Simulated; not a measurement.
# Ge: interstitial H

What does interstitial H do to the electrons of Ge? The defect is relaxed in a supercell and its densities are compared with the perfect crystal's.

Method: DFT PBE, scalar-relativistic, plane waves, PAW.

## (1) The system as given

It takes space group Fd-3m (No. 227, cubic). The conventional cell has a = 5.658 Å, b = 5.658 Å, c = 5.658 Å, α = 90.00°, β = 90.00°, γ = 90.00°. Around Ge (site symmetry -43m) lie 4 Ge at 2.45 Å.

As a file:

```cif
data_structure
_symmetry_space_group_name_H-M 'Fd-3m:1'
_symmetry_Int_Tables_number 227
_cell_length_a 5.6578
_cell_length_b 5.6578
_cell_length_c 5.6578
_cell_angle_alpha 90.000
_cell_angle_beta 90.000
_cell_angle_gamma 90.000
_cell_volume 181.11
loop_
_atom_site_label
_atom_site_type_symbol
_atom_site_symmetry_multiplicity
_atom_site_Wyckoff_symbol
_atom_site_fract_x
_atom_site_fract_y
_atom_site_fract_z
_atom_site_occupancy
Ge1 Ge 8 a 0.00000 0.00000 0.00000 1
```

The runs take a perfect supercell of 54 atoms; the defect goes to fractional position (0.667, 0.167, 0.917).

## (2) The perfect supercell

Input file input.yaml:

```yaml
crystal:
  lattice:
    - [0.0, 8.48673, 8.48673]
    - [8.48673, 0.0, 8.48673]
    - [8.48673, 8.48673, 0.0]
  atoms:
    - { symbol: Ge, position: [0.0, 0.0, 0.0] }
    - { symbol: Ge, position: [0.0, 0.0, 0.333333] }
    - { symbol: Ge, position: [0.0, 0.0, 0.666667] }
    - { symbol: Ge, position: [0.0, 0.333333, 0.0] }
    - { symbol: Ge, position: [0.0, 0.333333, 0.333333] }
    - { symbol: Ge, position: [0.0, 0.333333, 0.666667] }
    - { symbol: Ge, position: [0.0, 0.666667, 0.0] }
    - { symbol: Ge, position: [0.0, 0.666667, 0.333333] }
    - { symbol: Ge, position: [0.0, 0.666667, 0.666667] }
    - { symbol: Ge, position: [0.333333, 0.0, 0.0] }
    - { symbol: Ge, position: [0.333333, 0.0, 0.333333] }
    - { symbol: Ge, position: [0.333333, 0.0, 0.666667] }
    - { symbol: Ge, position: [0.333333, 0.333333, 0.0] }
    - { symbol: Ge, position: [0.333333, 0.333333, 0.333333] }
    - { symbol: Ge, position: [0.333333, 0.333333, 0.666667] }
    - { symbol: Ge, position: [0.333333, 0.666667, 0.0] }
    - { symbol: Ge, position: [0.333333, 0.666667, 0.333333] }
    - { symbol: Ge, position: [0.333333, 0.666667, 0.666667] }
    - { symbol: Ge, position: [0.666667, 0.0, 0.0] }
    - { symbol: Ge, position: [0.666667, 0.0, 0.333333] }
    - { symbol: Ge, position: [0.666667, 0.0, 0.666667] }
    - { symbol: Ge, position: [0.666667, 0.333333, 0.0] }
    - { symbol: Ge, position: [0.666667, 0.333333, 0.333333] }
    - { symbol: Ge, position: [0.666667, 0.333333, 0.666667] }
    - { symbol: Ge, position: [0.666667, 0.666667, 0.0] }
    - { symbol: Ge, position: [0.666667, 0.666667, 0.333333] }
    - { symbol: Ge, position: [0.666667, 0.666667, 0.666667] }
    - { symbol: Ge, position: [0.083333, 0.083333, 0.083333] }
    - { symbol: Ge, position: [0.083333, 0.083333, 0.416667] }
    - { symbol: Ge, position: [0.083333, 0.083333, 0.75] }
    - { symbol: Ge, position: [0.083333, 0.416667, 0.083333] }
    - { symbol: Ge, position: [0.083333, 0.416667, 0.416667] }
    - { symbol: Ge, position: [0.083333, 0.416667, 0.75] }
    - { symbol: Ge, position: [0.083333, 0.75, 0.083333] }
    - { symbol: Ge, position: [0.083333, 0.75, 0.416667] }
    - { symbol: Ge, position: [0.083333, 0.75, 0.75] }
    - { symbol: Ge, position: [0.416667, 0.083333, 0.083333] }
    - { symbol: Ge, position: [0.416667, 0.083333, 0.416667] }
    - { symbol: Ge, position: [0.416667, 0.083333, 0.75] }
    - { symbol: Ge, position: [0.416667, 0.416667, 0.083333] }
    - { symbol: Ge, position: [0.416667, 0.416667, 0.416667] }
    - { symbol: Ge, position: [0.416667, 0.416667, 0.75] }
    - { symbol: Ge, position: [0.416667, 0.75, 0.083333] }
    - { symbol: Ge, position: [0.416667, 0.75, 0.416667] }
    - { symbol: Ge, position: [0.416667, 0.75, 0.75] }
    - { symbol: Ge, position: [0.75, 0.083333, 0.083333] }
    - { symbol: Ge, position: [0.75, 0.083333, 0.416667] }
    - { symbol: Ge, position: [0.75, 0.083333, 0.75] }
    - { symbol: Ge, position: [0.75, 0.416667, 0.083333] }
    - { symbol: Ge, position: [0.75, 0.416667, 0.416667] }
    - { symbol: Ge, position: [0.75, 0.416667, 0.75] }
    - { symbol: Ge, position: [0.75, 0.75, 0.083333] }
    - { symbol: Ge, position: [0.75, 0.75, 0.416667] }
    - { symbol: Ge, position: [0.75, 0.75, 0.75] }
basis:
  ecutwfc: 420
  fft_grid_basis: typed
kpoints:
  mp_grid: { grid: [1, 1, 1] }
hamiltonian:
  xc: pbe
  pseudopotentials: { kind: paw }
scf:
  occupations: { method: gaussian, width: 0.05 }
output:
  forces: true
  stress: false
  eigenvalues: true
  bader: false
  write_density: true
  volumetric_format: npy
```

Started as:

```
> dft run input.yaml --threads 8 --pin off --max-ram 16384MiB --backend cpu --events-out ev --progress --plain --runs-dir out
```

Log (excerpt; [...] marks lines left out):

```text
Warning: the atoms were moved onto the symmetric positions of the space group found under crystal.symmetry.tolerance 1.0e-5 (fractional; no operation is sought that the atoms, as they stand in a round, miss by more than twice it, and no atom is moved by as much as it), and the run uses [...]
Warning: RAYON_NUM_THREADS=8 ignored (pool sized by the plan → 8); use --threads N
[...]
Pseudopotentials: kind: paw
Pseudopotential: Ge, paw, valence charge 14, recommended cutoff 420 eV (normal), Ge.paw
Functional definition: PBE
[...]
Crystal: 54 atoms, lattice volume = 1222.506 Å³
Basis set: ecut = 420 eV, 23973 PW (Γ), exchange–correlation on 162×162×162 points (8 copies of the dense FFT grid, shifted against one another)
Bands: 454, of which v1, the nominal top of the filled ones, is band 378 counted from 1 (377 counted from 0)
Symmetry: 1296 space group operations
[...]
SCF iter   7: F=-231907.569050 eV  HF=-231907.569050 eV  |F-HF|=2.91e-11  |Δ(HF+E_count)|=   1.63e-9  Δρ=7.28e-8  dr2=2.83e-11  ethr=1.00e-12  ⟨swp⟩=1.0  Hψ=959  notcnv=0
[...]
SCF converged after 7 iterations
Free energy (F): -231907.569050 eV
[...]
E sigma→0 (E₀):  -231907.531037 eV
Entropy (-TS):   -0.076025 eV (-1.408 meV/atom)
Fermi energy:    8.715950 eV
[...]
--- Forces (eV/Å), atoms counted from 1 ---
  atom   1  Ge    -0.00000000    -0.00000000     0.00000000
  atom   2  Ge    -0.00000000    -0.00000000     0.00000000
  atom   3  Ge    -0.00000000    -0.00000000     0.00000000
  atom   4  Ge    -0.00000000    -0.00000000     0.00000000
  atom   5  Ge    -0.00000000    -0.00000000     0.00000000
  atom   6  Ge    -0.00000000    -0.00000000     0.00000000
  atom   7  Ge    -0.00000000    -0.00000000     0.00000000
  atom   8  Ge    -0.00000000    -0.00000000     0.00000000
[...]
--- Band table (eV) ---
[...]
```

It took 9 s on 8 threads of Arm Neoverse V1, shared host; peak memory 1.8 GiB.

## (3) Relaxing the defect cell


input.yaml: that of step 2 with these lines changed.

```diff
@@ -24,8 +24,8 @@
     - { symbol: Ge, position: [0.333333, 0.666667, 0.666667] }
-    - { symbol: Ge, position: [0.666667, 0.0, 0.0] }
+    - { symbol: Ge, position: [0.6652624167, 0.0019185016, -0.0028994624], spin: 0.5 }
     - { symbol: Ge, position: [0.666667, 0.0, 0.333333] }
     - { symbol: Ge, position: [0.666667, 0.0, 0.666667] }
-    - { symbol: Ge, position: [0.666667, 0.333333, 0.0] }
+    - { symbol: Ge, position: [0.6667940064, 0.3337024723, -0.000562799] }
     - { symbol: Ge, position: [0.666667, 0.333333, 0.333333] }
-    - { symbol: Ge, position: [0.666667, 0.333333, 0.666667] }
+    - { symbol: Ge, position: [0.6655789841, 0.3304222121, 0.6728075215] }
     - { symbol: Ge, position: [0.666667, 0.666667, 0.0] }
@@ -42,3 +42,3 @@
     - { symbol: Ge, position: [0.083333, 0.75, 0.75] }
-    - { symbol: Ge, position: [0.416667, 0.083333, 0.083333] }
+    - { symbol: Ge, position: [0.4160768542, 0.0872820752, 0.0872263411] }
     - { symbol: Ge, position: [0.416667, 0.083333, 0.416667] }
@@ -51,8 +51,8 @@
     - { symbol: Ge, position: [0.416667, 0.75, 0.75] }
-    - { symbol: Ge, position: [0.75, 0.083333, 0.083333] }
+    - { symbol: Ge, position: [0.7527550141, 0.0838251593, 0.0840158846], spin: 0.5 }
     - { symbol: Ge, position: [0.75, 0.083333, 0.416667] }
-    - { symbol: Ge, position: [0.75, 0.083333, 0.75] }
+    - { symbol: Ge, position: [0.7534217631, 0.0838266347, 0.7467114652], spin: 0.5 }
     - { symbol: Ge, position: [0.75, 0.416667, 0.083333] }
     - { symbol: Ge, position: [0.75, 0.416667, 0.416667] }
-    - { symbol: Ge, position: [0.75, 0.416667, 0.75] }
+    - { symbol: Ge, position: [0.7507138752, 0.4134741983, 0.7531407411] }
     - { symbol: Ge, position: [0.75, 0.75, 0.083333] }
@@ -60,2 +60,5 @@
     - { symbol: Ge, position: [0.75, 0.75, 0.75] }
+    - { symbol: H, position: [0.6640770257, 0.1717860199, 0.9168409838], spin: 0.5 }
+magnetization:
+  spin_polarized: true
 basis:
@@ -73,5 +76,10 @@
   stress: false
-  eigenvalues: true
+  eigenvalues: false
   bader: false
-  write_density: true
+  write_density: false
   volumetric_format: npy
+  populations: true
+relax:
+  adjacent_minimum: "off"
+  max_steps: 30
+  f_tol: 0.05
```

Started as:

```
> dft run input.yaml --threads 8 --pin off --max-ram 16384MiB --backend cpu --events-out ev --progress --plain --runs-dir out
```

Log:

```text
settings of this run that can trade accuracy for cost: output.eigenvalues: false. Do not mix this run's numbers with those of runs without the same settings; the input reference describes each key
Warning: RAYON_NUM_THREADS=8 ignored (pool sized by the plan → 8); use --threads N
Engine: dft, aarch64-unknown-linux-gnu
Pseudopotentials: kind: paw
Pseudopotential: Ge, paw, valence charge 14, recommended cutoff 420 eV (normal), Ge.paw
Pseudopotential: H, paw, valence charge 1, recommended cutoff 420 eV (normal), H.paw
Functional definition: PBE
  parameter kappa = 0.804
  parameter beta = 0.06672455060314922
  exchange = pbe_x(kappa = kappa, mu = beta*pi^2/3)
  correlation = pbe_c(beta = beta)
Crystal: 55 atoms, lattice volume = 1222.506 Å³
Basis set: ecut = 420 eV, 23973 PW (Γ), exchange–correlation on 162×162×162 points (8 copies of the dense FFT grid, shifted against one another)
Bands: 456, of which v1, the nominal top of the filled ones, is band 379 counted from 1 (378 counted from 0)
Symmetry: 1 space group operations
Space group: P1 (ITA 1), of the structure as read, at distance tolerance 1.1e-4 Å
Magnetic group: BNS 1.1 (UNI 1), of the structure as read, at distance tolerance 1.1e-4 Å
k-points: 1
Non-local potential: Ge, projectors of the file, l = 0: 2, l = 1: 2, l = 2: 3, l = 3: 1
Non-local potential: H, projectors of the file, l = 0: 2, l = 1: 1
PAW form: soft (Blöchl's): semilocal exchange-correlation on the pseudo side does not see the compensation charge
PAW one-centre angular grid: Ge, 590 points (default); XC on 64 Gauss nodes
PAW one-centre angular grid: H, 110 points (default); XC on 64 Gauss nodes
Initial density: superposition of atomic densities (chi_scale 0.1, normalization cell)
Starting moments: Σ|m| = 2 μB on 4 of 55 sites
Initial wavefunctions: pseudopotential atomic-orbital guess
Functional: x = pbe(κ = 0.804, μ = 0.2195149727645171), c = pbe(β = 0.06672455060314922)
iter 1 solved again at ethr=2.31e-3 eV; its pass at ethr=3.10e-3 eV (dr2=1.75e1 eV) is discarded
SCF iter   1: F=—  HF=-231923.963279 eV  |F-HF|=—  |Δ(HF+E_count)|=         —  Δρ=2.30e-2 (↑2.19e-2 ↓2.30e-2)  dr2=1.75e1  dr2_m=1.52e0  M=0.546 μB ∫|m|=0.617 μB  β_m=0.30  ethr=2.31e-3  ⟨swp⟩=1.5  Hψ=4323  notcnv=0
preconditioner: auto → Kerker (q_TF=auto, 2.519 Å⁻¹)  [metal: Δε(μ)=0.018 eV  Ē_g=22.446 eV  σ=0.050 eV  W_gap=0.20  n_scr=330 (ndim 8)  ℏωp=29.2 eV  f_vac=0.000  D(μ)=69.36/eV (n_scr^D=644)]
spin=Collinear: Kerker preconditioning applied to the charge; magnetization (m = ρ↑ − ρ↓) channel mixes plain (no charge-response kernel on spin).
SCF iter   2: F=—  HF=-231923.550160 eV  |F-HF|=—  |Δ(HF+E_count)|=   4.13e-1  Δρ=1.80e-2 (↑1.70e-2 ↓1.80e-2)  dr2=1.22e1  dr2_m=7.64e-1  M=0.527 μB ∫|m|=0.578 μB  β_m=0.30  ethr=2.31e-3  ⟨swp⟩=1.5  Hψ=913  notcnv=0
SCF iter   3: F=—  HF=-231921.645839 eV  |F-HF|=—  |Δ(HF+E_count)|=    1.90e0  Δρ=7.28e-3 (↑7.28e-3 ↓7.05e-3)  dr2=9.94e-1  dr2_m=3.83e-1  M=0.532 μB ∫|m|=0.579 μB  β_m=0.30  ethr=1.61e-3  ⟨swp⟩=4.0  Hψ=1285  notcnv=0
SCF iter   4: F=—  HF=-231921.801580 eV  |F-HF|=—  |Δ(HF+E_count)|=   1.56e-1  Δρ=5.21e-3 (↑5.21e-3 ↓4.97e-3)  dr2=5.35e-1  dr2_m=1.93e-1  M=0.474 μB ∫|m|=0.511 μB  β_m=0.30  ethr=1.31e-4  ⟨swp⟩=3.0  Hψ=1835  notcnv=0  defer=125
SCF iter   5: F=—  HF=-231922.107325 eV  |F-HF|=—  |Δ(HF+E_count)|=   3.06e-1  Δρ=3.20e-3 (↑3.18e-3 ↓3.20e-3)  dr2=8.39e-2  dr2_m=9.72e-2  M=0.409 μB ∫|m|=0.439 μB  β_m=0.30  ethr=7.07e-5  ⟨swp⟩=2.0  Hψ=1034  notcnv=0  defer=125
SCF iter   6: F=—  HF=-231922.203363 eV  |F-HF|=—  |Δ(HF+E_count)|=   9.60e-2  Δρ=2.29e-3 (↑2.08e-3 ↓2.29e-3)  dr2=2.14e-2  dr2_m=4.90e-2  M=0.381 μB ∫|m|=0.405 μB  β_m=0.30  ethr=1.11e-5  ⟨swp⟩=2.0  Hψ=1574  notcnv=0  defer=125
SCF iter   7: F=—  HF=-231922.227455 eV  |F-HF|=—  |Δ(HF+E_count)|=   2.41e-2  Δρ=1.57e-3 (↑1.47e-3 ↓1.57e-3)  dr2=3.83e-3  dr2_m=2.50e-2  M=0.362 μB ∫|m|=0.382 μB  β_m=0.30  ethr=2.83e-6  ⟨swp⟩=3.0  Hψ=1716  notcnv=0  defer=125
Mixer restart at iter 7: flushing history
[... 134 lines left out ...]
    - { symbol: Ge, position: [0.08561873191019266, 0.07824274773284835, 0.4174889636804906] }
    - { symbol: Ge, position: [0.08733098741418421, 0.07638430816990216, 0.7516686150367888] }
    - { symbol: Ge, position: [0.07997618988957653, 0.41860744082218004, 0.08424778503035993] }
    - { symbol: Ge, position: [0.08656447168350909, 0.40940127328956677, 0.41854694341496546] }
    - { symbol: Ge, position: [0.08656809617025024, 0.4094034685062992, 0.7525544276523262] }
    - { symbol: Ge, position: [0.08608286764485212, 0.7429177153537392, 0.08570209587208416] }
    - { symbol: Ge, position: [0.08705878961858898, 0.7420206532806153, 0.4190212740269939] }
    - { symbol: Ge, position: [0.08613067575399214, 0.7428951684861954, 0.752354787930636] }
    - { symbol: Ge, position: [0.40771850964825224, 0.08414837010478476, 0.08756154123026455] }
    - { symbol: Ge, position: [0.4197616692206113, 0.07638900001066581, 0.41919265463888356] }
    - { symbol: Ge, position: [0.41974312309635375, 0.07635456880910688, 0.751690326698234] }
    - { symbol: Ge, position: [0.4198004113468652, 0.4099962642753281, 0.08539962451283023] }
    - { symbol: Ge, position: [0.42058570540279366, 0.4094053023271966, 0.41853846131198774] }
    - { symbol: Ge, position: [0.4198429480728507, 0.4099789937970917, 0.7518185953063383] }
    - { symbol: Ge, position: [0.42041939923544247, 0.7428836124997759, 0.08561980544908154] }
    - { symbol: Ge, position: [0.42037828021153084, 0.7428887050089983, 0.41811792992328967] }
    - { symbol: Ge, position: [0.4202787519633404, 0.7423322421023362, 0.7522359132776179] }
    - { symbol: Ge, position: [0.7557377730928899, 0.08445125841509338, 0.08764525009973406] }
    - { symbol: Ge, position: [0.7537851477858917, 0.07835341264507684, 0.4174253129760617] }
    - { symbol: Ge, position: [0.7557375352452242, 0.08430647411981623, 0.7393028773014987] }
    - { symbol: Ge, position: [0.7522612416865355, 0.41867264050909475, 0.08419101615349811] }
    - { symbol: Ge, position: [0.7522897361289593, 0.418652613518708, 0.41191688675204485] }
    - { symbol: Ge, position: [0.7534110463421032, 0.41002068781490564, 0.7517727863452816] }
    - { symbol: Ge, position: [0.7442245693457273, 0.7706364515456902, 0.07616493429303373] }
    - { symbol: Ge, position: [0.7537393350811642, 0.7429139771407404, 0.41803604911147785] }
    - { symbol: Ge, position: [0.7536607505557921, 0.7428986289731184, 0.7524035865062968] }
    - { symbol: H, position: [0.5823914799092271, 0.25652032229370714, 0.9141307777120624] }
--- Löwdin populations: 55 sites ---
  site symbol       q [e]    m [muB]
     0     Ge     13.9786    -0.0000
     1     Ge     13.9861    -0.0000
     2     Ge     13.9785     0.0000
     3     Ge     13.9832    -0.0000
     4     Ge     13.9832    -0.0000
     5     Ge     13.9812    -0.0000
     6     Ge     13.9772    -0.0000
     7     Ge     13.9793    -0.0000
     8     Ge     13.9793    -0.0000
     9     Ge     13.9786     0.0000
    10     Ge     13.9785     0.0000
    11     Ge     13.9627     0.0000
    12     Ge     13.9806    -0.0000
    13     Ge     13.9812    -0.0000
    14     Ge     13.9812    -0.0000
    15     Ge     13.9747    -0.0000
    16     Ge     13.9793    -0.0000
    17     Ge     13.9747    -0.0000
    18     Ge     13.9395     0.0000
    19     Ge     13.9786    -0.0000
    20     Ge     13.9786    -0.0000
    21     Ge     13.9805    -0.0000
    22     Ge     13.9832    -0.0000
    23     Ge     13.9804    -0.0000
    24     Ge     13.9773    -0.0000
    25     Ge     13.9773    -0.0000
    26     Ge     13.9747    -0.0000
    27     Ge     13.9648    -0.0000
    28     Ge     13.9649    -0.0000
    29     Ge     13.9895    -0.0000
    30     Ge     13.9854    -0.0000
    31     Ge     13.9809    -0.0000
    32     Ge     13.9810    -0.0000
    33     Ge     13.9782    -0.0000
    34     Ge     13.9791    -0.0000
    35     Ge     13.9782    -0.0000
    36     Ge     13.9726    -0.0000
    37     Ge     13.9895    -0.0000
    38     Ge     13.9895    -0.0000
    39     Ge     13.9697    -0.0000
    40     Ge     13.9810    -0.0000
    41     Ge     13.9697    -0.0000
    42     Ge     13.9782    -0.0000
    43     Ge     13.9782    -0.0000
    44     Ge     13.9861    -0.0000
    45     Ge     13.9726    -0.0000
    46     Ge     13.9648    -0.0000
    47     Ge     13.9727    -0.0000
    48     Ge     13.9853    -0.0000
    49     Ge     13.9854    -0.0000
    50     Ge     13.9696     0.0000
    51     Ge     14.0655    -0.0000
    52     Ge     13.9782    -0.0000
    53     Ge     13.9782    -0.0000
    54      H      1.0751    -0.0000
  spilling = 0.001384 (of n_electrons = 757.000000)
settings of this run that can trade accuracy for cost: output.eigenvalues: false. Do not mix this run's numbers with those of runs without the same settings; the input reference describes each key
```

It took 3.1 min on 8 threads of Arm Neoverse V1, shared host; peak memory 3.1 GiB.

| step | energy from step 1 (eV) | largest force component (eV/Å) |
| --- | --- | --- |
| 1 | 0.000 | 0.768 |
| 2 | -0.319 | 0.502 |
| 3 | -0.497 | 0.319 |
| 4 | -0.641 | 0.294 |
| 5 | -0.749 | 0.371 |
| 6 | -0.826 | 0.408 |
| 7 | -0.903 | 0.371 |
| 8 | -0.951 | 0.171 |
| 9 | -0.959 | 0.136 |
| 10 | -0.963 | 0.058 |
| 11 | -0.966 | 0.008 |

(Part 1 of 3 ends here.)
